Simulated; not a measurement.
**AsH− (doublet): wave-function methods side by side at distance As1–H2 = 5.233 Å, aug-cc-pVDZ**

Aim: climb from Hartree-Fock through coupled cluster and multireference methods for AsH− (doublet) at one geometry and basis, and see what each rung misses.

Program: an electronic-structure code, Gaussian basis. Level of theory: aug-cc-pVDZ, core rule «outside noble gas», up to 14 orbitals frozen. These are calculated values, not measurements.

To be run: UHF; CCSD(T) on natural orbitals of UHF; CCSD(T) on UHF; BCCD(T) on natural orbitals of UHF; CISD as a restricted active space (open shells left free, so some higher excitations enter); CCSDT(Q) on UHF; CCSDTQ on natural orbitals of UHF; CCSDTQ on UHF; CASSCF and MRCISD+Q, 3 electrons in 3 orbitals; CASSCF and NEVPT2, 3 electrons in 3 orbitals; CASSCF and MRCISD+Q, 7 electrons in 5 orbitals; CASSCF and NEVPT2, 7 electrons in 5 orbitals; Full CI.

1 further run of the same task is left out (for a known fault of the program). Runs told in other sessions of the task aren't counted.

### 1 What is computed

The geometry derives from a PBE0/def2-TZVPD stationary point (not a proven minimum). One bond is set to the value named and the two fragments are kept rigid. No spin-orbit coupling is included. The filled d shell of As may be among the frozen orbitals whatever the setting's name suggests.

2 atoms, charge -1, spin multiplicity 2.

Atoms are counted from 1 here; the program's logs count them from 0.

No contacts short enough for the rule that draws bonds.

In the tables R marks a restricted open-shell determinant and U an unrestricted one; 'pair' is the active space of 3 electrons in 3 orbitals; 'valence' is the active space of 7 electrons in 5 orbitals; energies count from the table's Hartree-Fock row.

### 2 UHF

in.yaml reads:

```yaml
crystal:
  periodic: [false, false, false]
  atoms:
    - {symbol: As, position_ang: [0.000000, 0.000000, 0.000000]}
    - {symbol: H, position_ang: [0.000000, 0.000000, 5.233000]}
basis:
  gaussian: {orbitals: aug-cc-pVDZ}
total_charge: -1
magnetization: {spin_polarized: true, initial_magnetization: 1}
hamiltonian: {xc: hf}
output: {orbitals: {seedname: orbitals}}
```

On the command line:

```bash
$ dft run in.yaml --threads 1 --pin off --events-out ev --progress --plain --max-ram 4096MiB --backend cpu
```

Standard output:

```text
Functional definition: HF
  name "HF"
  cite "Fock, Z. Phys. 61, 126 (1930) doi:10.1007/BF01340294"
  parent pbe
  exchange = exact_x
  correlation = 0
509 factors; integrals over basis functions are off by at most 3.4e-4 eV
mean field evaluation 1: about -60803.0371 eV, gradient 1.4e1 eV
mean field evaluation 2: about -60803.0372 eV, gradient 1.4e1 eV
mean field evaluation 4: about -60805.0201 eV, gradient 7.1e0 eV
mean field evaluation 8: about -60805.9707 eV, gradient 1.1e-1 eV
mean field evaluation 16: about -60807.3311 eV, gradient 6.0e0 eV
mean field evaluation 32: about -60808.1124 eV, gradient 2.9e-1 eV
mean field evaluation 64: about -60808.1178 eV, gradient 6.8e-3 eV
mean field evaluation 96: about -60808.1178 eV, gradient 2.5e-3 eV
mean field evaluation 128: about -60807.4839 eV, gradient 4.5e0 eV
mean field evaluation 160: about -60807.3188 eV, gradient 3.5e-1 eV
mean field evaluation 192: about -60808.1179 eV, gradient 6.9e-3 eV
mean field evaluation 224: about -60806.1890 eV, gradient 1.4e0 eV
mean field evaluation 256: about -60807.7169 eV, gradient 1.9e-4 eV
mean field evaluation 288: about -60808.1206 eV, gradient 2.7e-2 eV
mean field evaluation 320: about -60807.3079 eV, gradient 1.1e0 eV
mean field -60808.12140288 eV, -2234.6572443307 hartree, gradient 6.4e-6 eV, S^2 1.772163; 14 other end points of the search recorded, 0 dependent functions left out
reference -60808.12140288 eV, -2234.6572443307 hartree; 18, 17 occupied and 27, 28 virtual orbitals, 509 factors
Total energy: -60808.12140288 eV, -2234.6572443307 hartree
```

Wall time 4.5 s (1 thread of AMD EPYC 7R13, shared host); peak memory 0.33 GiB.

From the report: ⟨S²⟩ of the determinant 1.772 (pure doublet: 0.75). The determinant of HF (⟨S²⟩ 1.77) is far from a pure spin state, so its energy mixes those of several spin states; that is harmless only where they are near-degenerate.

### 3 CCSD(T) on natural orbitals of UHF

in.yaml reads:

```yaml
crystal:
  periodic: [false, false, false]
  atoms:
    - {symbol: As, position_ang: [0.000000, 0.000000, 0.000000]}
    - {symbol: H, position_ang: [0.000000, 0.000000, 5.233000]}
basis:
  gaussian: {orbitals: aug-cc-pVDZ}
total_charge: -1
magnetization: {spin_polarized: false, initial_magnetization: 1}
correlation: {method: ccsd_t, electrons: outside_noble_gas}
output: {forces: true}
```

Launched as before.

Standard output, shortened:

```text
Functional definition: HF
  name "HF"
  cite "Fock, Z. Phys. 61, 126 (1930) doi:10.1007/BF01340294"
  parent pbe
[...]
509 factors; integrals over basis functions are off by at most 3.4e-4 eV
[...]
mean field -60806.46486874 eV, -2234.5963678241 hartree, gradient 2.0e-6 eV, S^2 0.750000; 17 other end points of the search recorded, 0 dependent functions left out
[...]
determinant -60806.46486874 eV, -2234.5963678241 hartree, with singles and doubles -60809.59288438 eV, -2234.7113202787 hartree
determinant -60806.46241928 eV, -2234.5962778080 hartree, with singles and doubles -60809.58681272 eV, -2234.7110971493 hartree
determinant -60805.87747994 eV, -2234.5747816836 hartree, with singles and doubles -60809.17312803 eV, -2234.6958945170 hartree
determinant -60805.70837798 eV, -2234.5685673015 hartree, with singles and doubles -60809.18340861 eV, -2234.6962723214 hartree
[...]
unrestricted determinant -60808.12140288 eV, -2234.6572443307 hartree, S^2 1.7722
14 core orbitals not correlated: weight in the atoms' cores, before any rotation towards them, 1.000 or more for the frozen orbitals, at most 0.000 for the correlated occupied ones
reference -60802.78751511 eV, -2234.4612275707 hartree; 4, 3 occupied and 27, 28 virtual orbitals, 509 factors
second order -7.35260132 eV of doubles, -4.47895808 eV of singles
cycle   1  -7.91923462 eV  change    1.0e-6 eV  update   5.5e-7
[...]
cycle  40  -7.91923239 eV  change   1.7e-10 eV  update  3.0e-10
perturbative correction -0.16805311 eV, -0.0061758380 hartree
WARN: these amplitudes may be one of several solutions (largest doubles amplitude 0.07, level shift 10.77 eV)
[...]
Total energy: -60810.87480061 eV, -2234.7584298312 hartree
Atom 0 at     0.000000     0.000000     0.000000 Å, force    -0.000000     0.000000    -0.009066 eV/Å
Atom 1 at     0.000000     0.000000     5.233000 Å, force     0.000000    -0.000000     0.009066 eV/Å
Dipole moment:    -0.000000     0.000000     0.140082 e Å
```

Wall time 16 s (1 thread of AMD EPYC 7R13, shared host); peak memory 0.33 GiB.

From the report: correlation -8.0873 eV; T1 0.357; largest double amplitude 0.07. The report flags that the cluster equations may have other roots.

### 4 CCSD(T) on UHF

Changes to in.yaml since step 3:

```diff
@@ -8,3 +8,3 @@
 total_charge: -1
-magnetization: {spin_polarized: false, initial_magnetization: 1}
+magnetization: {spin_polarized: true, initial_magnetization: 1}
 correlation: {method: ccsd_t, electrons: outside_noble_gas}
```

The command is unchanged.

Standard output, shortened:

```text
Functional definition: HF
  name "HF"
  cite "Fock, Z. Phys. 61, 126 (1930) doi:10.1007/BF01340294"
  parent pbe
[...]
509 factors; integrals over basis functions are off by at most 3.4e-4 eV
[...]
mean field -60808.12140288 eV, -2234.6572443307 hartree, gradient 1.0e-9 eV, S^2 1.772162; 26 other end points of the search recorded, 0 dependent functions left out
determinant -60808.12140288 eV, -2234.6572443307 hartree, with singles and doubles -60810.72600863 eV, -2234.7529618268 hartree
determinant -60808.11777628 eV, -2234.6571110555 hartree, with singles and doubles -60810.72600050 eV, -2234.7529615280 hartree
determinant -60807.71692375 eV, -2234.6423799969 hartree, with singles and doubles -60810.34825734 eV, -2234.7390797228 hartree
determinant -60807.71520689 eV, -2234.6423169035 hartree, with singles and doubles -60810.34104075 eV, -2234.7388145179 hartree
[...]
determinant -60807.22844406 eV, -2234.6244286995 hartree, with singles and doubles -60810.43779350 eV, -2234.7423701158 hartree
14 core orbitals not correlated: weight in the atoms' cores, before any rotation towards them, 1.000 or more for the frozen orbitals, at most 0.000 for the correlated occupied ones
reference -60808.11777628 eV, -2234.6571110555 hartree; 4, 3 occupied and 27, 28 virtual orbitals, 509 factors
second order -2.13628811 eV of doubles, -0.00000000 eV of singles
cycle   1  -2.61188459 eV  change   -1.3e-6 eV  update   6.2e-6
[...]
cycle   7  -2.61188299 eV  change   -1.3e-7 eV  update   7.1e-7
perturbative correction -0.08039238 eV, -0.0029543655 hartree
[...]
Total energy: -60810.81005164 eV, -2234.7560503505 hartree
Atom 0 at     0.000000     0.000000     0.000000 Å, force     0.000000    -0.000000     0.020637 eV/Å
Atom 1 at     0.000000     0.000000     5.233000 Å, force     0.000000     0.000000    -0.020637 eV/Å
Dipole moment:    -0.000000     0.000000    -0.017800 e Å
```

Wall time 25 s (1 thread of AMD EPYC 7R13, shared host); peak memory 0.33 GiB.

From the report: ⟨S²⟩ of the determinant 1.769 (pure doublet: 0.75); correlation -2.6923 eV; T1 0.023; largest double amplitude 0.05. The determinant of CCSD(T) (⟨S²⟩ 1.77) is far from a pure spin state, so its energy mixes those of several spin states; high orders of coupled cluster remove much of that, low ones don't.

### 5 BCCD(T) on natural orbitals of UHF

in.yaml reads:

```yaml
crystal:
  periodic: [false, false, false]
  atoms:
    - {symbol: As, position_ang: [0.000000, 0.000000, 0.000000]}
    - {symbol: H, position_ang: [0.000000, 0.000000, 5.233000]}
basis:
  gaussian: {orbitals: aug-cc-pVDZ}
total_charge: -1
magnetization: {spin_polarized: false, initial_magnetization: 1}
correlation: {method: bccd_t, electrons: outside_noble_gas}
```

Launched as before.

Standard output, shortened:

```text
Functional definition: HF
  name "HF"
  cite "Fock, Z. Phys. 61, 126 (1930) doi:10.1007/BF01340294"
  parent pbe
[...]
509 factors; integrals over basis functions are off by at most 3.4e-4 eV
[...]
mean field -60806.46486874 eV, -2234.5963678241 hartree, gradient 2.0e-6 eV, S^2 0.750000; 17 other end points of the search recorded, 0 dependent functions left out
[...]
determinant -60806.46486874 eV, -2234.5963678241 hartree, with singles and doubles -60809.59288438 eV, -2234.7113202787 hartree
determinant -60806.46241928 eV, -2234.5962778080 hartree, with singles and doubles -60809.58681272 eV, -2234.7110971493 hartree
determinant -60805.87747994 eV, -2234.5747816836 hartree, with singles and doubles -60809.17312803 eV, -2234.6958945170 hartree
determinant -60805.70837798 eV, -2234.5685673015 hartree, with singles and doubles -60809.18340861 eV, -2234.6962723214 hartree
[...]
determinant -60802.78751511 eV, -2234.4612275707 hartree, with singles and doubles -60809.93541922 eV, -2234.7239082018 hartree
determinant -60802.78751511 eV, -2234.4612275707 hartree, with singles and doubles -60810.70675078 eV, -2234.7522541138 hartree
the reference fills the natural orbitals of an unrestricted determinant, so it is not stationary
unrestricted determinant -60808.12140288 eV, -2234.6572443307 hartree, S^2 1.7722
14 core orbitals not correlated: weight in the atoms' cores, before any rotation towards them, 1.000 or more for the frozen orbitals, at most 0.000 for the correlated occupied ones
reference -60802.78751511 eV, -2234.4612275707 hartree; 4, 3 occupied and 27, 28 virtual orbitals, 509 factors
second order -7.35260132 eV of doubles, -4.47895808 eV of singles
cycle   1  -8.36077891 eV  change   -4.4e-1 eV  update   7.8e-2
[...]
cycle  29  -7.92983179 eV  change   -7.4e-7 eV  update   5.5e-7
perturbative correction -0.07776072 eV, -0.0028576536 hartree
WARN: these amplitudes may be one of several solutions (largest doubles amplitude 0.06, level shift 10.77 eV)
Total energy: -60810.79510762 eV, -2234.7555011676 hartree
```

It took 16 s on 1 thread of AMD EPYC 7R13, shared host; peak memory 0.33 GiB.

From the report: correlation -8.0076 eV; largest double amplitude 0.06. The report flags that the cluster equations may have other roots.

### 6 CISD as a restricted active space (open shells left free, so some higher excitations enter)

Changes to in.yaml since step 5:

```diff
@@ -9,2 +9,2 @@
 magnetization: {spin_polarized: false, initial_magnetization: 1}
-correlation: {method: bccd_t, electrons: outside_noble_gas}
+correlation: {active_space: {ras: {orbitals: [3, 1, 27], electrons: 7, max_holes: 2, max_particles: 2}, fixed_orbitals: true}}
```

The command is unchanged.

Standard output, shortened:

```text
Functional definition: HF
  name "HF"
  cite "Fock, Z. Phys. 61, 126 (1930) doi:10.1007/BF01340294"
  parent pbe
[...]
509 factors; integrals over basis functions are off by at most 3.4e-4 eV
[...]
mean field -60806.46486874 eV, -2234.5963678241 hartree, gradient 2.0e-6 eV, S^2 0.750000; 15 other end points of the search recorded, 0 dependent functions left out
reference -60806.46486874 eV, -2234.5963678241 hartree; 18, 17 occupied and 27, 28 virtual orbitals, 509 factors
state -60809.40348930 eV, -2234.7043601376 hartree
Total energy: -60809.40348930 eV, -2234.7043601376 hartree
```

Wall time 4 s (1 thread of AMD EPYC 7R13, shared host); peak memory 0.33 GiB.

From the report: 4,982 determinants.

### 7 CCSDT(Q) on UHF

in.yaml reads:

```yaml
crystal:
  periodic: [false, false, false]
  atoms:
    - {symbol: As, position_ang: [0.000000, 0.000000, 0.000000]}
    - {symbol: H, position_ang: [0.000000, 0.000000, 5.233000]}
basis:
  gaussian: {orbitals: aug-cc-pVDZ}
total_charge: -1
magnetization: {spin_polarized: true, initial_magnetization: 1}
correlation: {method: ccsdt_q, electrons: outside_noble_gas}
```

The command is unchanged.

Standard output, shortened:

```text
Functional definition: HF
  name "HF"
  cite "Fock, Z. Phys. 61, 126 (1930) doi:10.1007/BF01340294"
  parent pbe
[...]
746 factors; integrals over basis functions are off by at most 1.7e-7 eV
[...]
mean field -60808.12140326 eV, -2234.6572443448 hartree, gradient 2.6e-6 eV, S^2 1.772163; 25 other end points of the search recorded, 0 dependent functions left out
determinant -60808.12140326 eV, -2234.6572443448 hartree, with singles and doubles -60810.72600896 eV, -2234.7529618388 hartree
determinant -60808.11777672 eV, -2234.6571110718 hartree, with singles and doubles -60810.72600133 eV, -2234.7529615583 hartree
determinant -60807.71692439 eV, -2234.6423800205 hartree, with singles and doubles -60810.34825612 eV, -2234.7390796779 hartree
determinant -60807.71520741 eV, -2234.6423169227 hartree, with singles and doubles -60810.34102708 eV, -2234.7388140158 hartree
[...]
determinant -60807.23581692 eV, -2234.6246996470 hartree, with singles and doubles -60810.38802899 eV, -2234.7405413041 hartree
determinant -60807.22844571 eV, -2234.6244287601 hartree, with singles and doubles -60810.43777920 eV, -2234.7423695903 hartree
14 core orbitals not correlated: weight in the atoms' cores, before any rotation towards them, 1.000 or more for the frozen orbitals, at most 0.000 for the correlated occupied ones
reference -60808.11777672 eV, -2234.6571110718 hartree; 4, 3 occupied and 27, 28 virtual orbitals, 746 factors
second order -2.13628900 eV of doubles, -0.00000000 eV of singles
cycle   1  -2.48766187 eV  change   -3.5e-1 eV  update   5.9e-2
[...]
cycle  27  -2.86822395 eV  change   -3.8e-8 eV  update   6.0e-8
perturbative correction -0.52325894 eV, -0.0192294114 hartree
WARN: the results are in doubt because among natural orbitals the method converges to other amplitudes
Total energy: -60811.50925961 eV, -2234.7817457693 hartree
In doubt: among natural orbitals the method converges to other amplitudes
```

Run time: 48 s. Hardware: 1 thread of AMD EPYC 7R13, shared host; peak memory 0.33 GiB.

From the report: ⟨S²⟩ of the determinant 1.769 (pure doublet: 0.75); correlation -3.3915 eV; T1 0.267; largest double amplitude 0.66. The determinant of CCSDT(Q) (⟨S²⟩ 1.77) is far from a pure spin state, so its energy mixes those of several spin states; high orders of coupled cluster remove much of that, low ones don't. The program marks this result as in doubt; its last lines say why.

### 8 CCSDTQ on natural orbitals of UHF

Changes to in.yaml since step 7:

```diff
@@ -8,3 +8,3 @@
 total_charge: -1
-magnetization: {spin_polarized: true, initial_magnetization: 1}
-correlation: {method: ccsdt_q, electrons: outside_noble_gas}
+magnetization: {spin_polarized: false, initial_magnetization: 1}
+correlation: {method: ccsdtq, electrons: outside_noble_gas}
```

On the command line:

```bash
$ dft run in.yaml --threads 2 --pin off --events-out ev --progress --plain --max-ram 24576MiB --backend cuda --devices 0, --max-vram 18GiB
```

Standard output, shortened:

```text
Functional definition: HF
  name "HF"
  cite "Fock, Z. Phys. 61, 126 (1930) doi:10.1007/BF01340294"
  parent pbe
[...]
746 factors; integrals over basis functions are off by at most 1.7e-7 eV
[...]
mean field -60806.46486890 eV, -2234.5963678297 hartree, gradient 2.1e-6 eV, S^2 0.750000; 16 other end points of the search recorded, 0 dependent functions left out
[...]
determinant -60806.46486890 eV, -2234.5963678297 hartree, with singles and doubles -60809.59287816 eV, -2234.7113200501 hartree
determinant -60806.46241926 eV, -2234.5962778074 hartree, with singles and doubles -60809.58679449 eV, -2234.7110964793 hartree
determinant -60805.87748152 eV, -2234.5747817420 hartree, with singles and doubles -60809.17312732 eV, -2234.6958944909 hartree
determinant -60805.70837996 eV, -2234.5685673742 hartree, with singles and doubles -60809.18338056 eV, -2234.6962712906 hartree
[...]
determinant -60802.78751400 eV, -2234.4612275300 hartree, with singles and doubles -60810.70674666 eV, -2234.7522539622 hartree
the reference fills the natural orbitals of an unrestricted determinant, so it is not stationary
unrestricted determinant -60808.12140326 eV, -2234.6572443448 hartree, S^2 1.7722
14 core orbitals not correlated: weight in the atoms' cores, before any rotation towards them, 1.000 or more for the frozen orbitals, at most 0.000 for the correlated occupied ones
reference -60802.78751400 eV, -2234.4612275300 hartree; 4, 3 occupied and 27, 28 virtual orbitals, 746 factors
second order -7.35261042 eV of doubles, -4.47897232 eV of singles
cycle   1  -7.91923184 eV  change    8.2e-7 eV  update   2.8e-2
[...]
the amplitudes didn't converge, or were refused; trying again from first-order amplitudes
[...]
cycle 241  -8.03450974 eV  change   -8.5e-9 eV  update   1.4e-7
WARN: these amplitudes may be one of several solutions (largest doubles amplitude 0.77, level shift 10.77 eV)
Total energy: -60810.82202374 eV, -2234.7564903169 hartree
```

Wall time 4.6 min (1 × H100 (card shared with other runs) with 2 threads of AMD EPYC 7R13, shared host); peak host memory 0.87 GiB.

From the report: correlation -8.0345 eV; T1 0.109; largest double amplitude 0.77. The report flags that the cluster equations may have other roots.

### 9 CCSDTQ on UHF

Changes to in.yaml since step 8:

```diff
@@ -8,3 +8,3 @@
 total_charge: -1
-magnetization: {spin_polarized: false, initial_magnetization: 1}
+magnetization: {spin_polarized: true, initial_magnetization: 1}
 correlation: {method: ccsdtq, electrons: outside_noble_gas}
```

Same command.

Standard output, shortened:

```text
Functional definition: HF
  name "HF"
  cite "Fock, Z. Phys. 61, 126 (1930) doi:10.1007/BF01340294"
  parent pbe
[...]
746 factors; integrals over basis functions are off by at most 1.7e-7 eV
[...]
mean field -60808.12140326 eV, -2234.6572443448 hartree, gradient 2.6e-6 eV, S^2 1.772163; 25 other end points of the search recorded, 0 dependent functions left out
determinant -60808.12140326 eV, -2234.6572443448 hartree, with singles and doubles -60810.72600801 eV, -2234.7529618040 hartree
determinant -60808.11777672 eV, -2234.6571110718 hartree, with singles and doubles -60810.72600067 eV, -2234.7529615340 hartree
determinant -60807.71692439 eV, -2234.6423800205 hartree, with singles and doubles -60810.34825475 eV, -2234.7390796274 hartree
determinant -60807.71520740 eV, -2234.6423169220 hartree, with singles and doubles -60810.34102585 eV, -2234.7388139703 hartree
[...]
determinant -60807.71520740 eV, -2234.6423169220 hartree, with singles and doubles -60810.35594252 eV, -2234.7393621479 hartree
determinant -60807.71230989 eV, -2234.6422104408 hartree, with singles and doubles -60810.34998940 eV, -2234.7391433749 hartree
determinant -60807.23581692 eV, -2234.6246996470 hartree, with singles and doubles -60810.38802515 eV, -2234.7405411630 hartree
determinant -60807.22844571 eV, -2234.6244287601 hartree, with singles and doubles -60810.43777358 eV, -2234.7423693839 hartree
14 core orbitals not correlated: weight in the atoms' cores, before any rotation towards them, 1.000 or more for the frozen orbitals, at most 0.000 for the correlated occupied ones
reference -60808.11777672 eV, -2234.6571110718 hartree; 4, 3 occupied and 27, 28 virtual orbitals, 746 factors
second order -2.13628900 eV of doubles, -0.00000000 eV of singles
cycle   1  -2.48766256 eV  change   -3.5e-1 eV  update   5.9e-2
[...]
cycle 222  -2.69756738 eV  change   -7.9e-9 eV  update   6.1e-7
Total energy: -60810.81534409 eV, -2234.7562448444 hartree
```

It took 2.2 min on 1 × H100 (card shared with other runs) with 2 threads of AMD EPYC 7R13, shared host; peak host memory 0.87 GiB.

From the report: ⟨S²⟩ of the determinant 1.769 (pure doublet: 0.75); correlation -2.6976 eV; T1 0.014; largest double amplitude 0.20. The determinant of CCSDTQ (⟨S²⟩ 1.77) is far from a pure spin state, so its energy mixes those of several spin states; high orders of coupled cluster remove much of that, low ones don't.

[end of part 1 of 2]
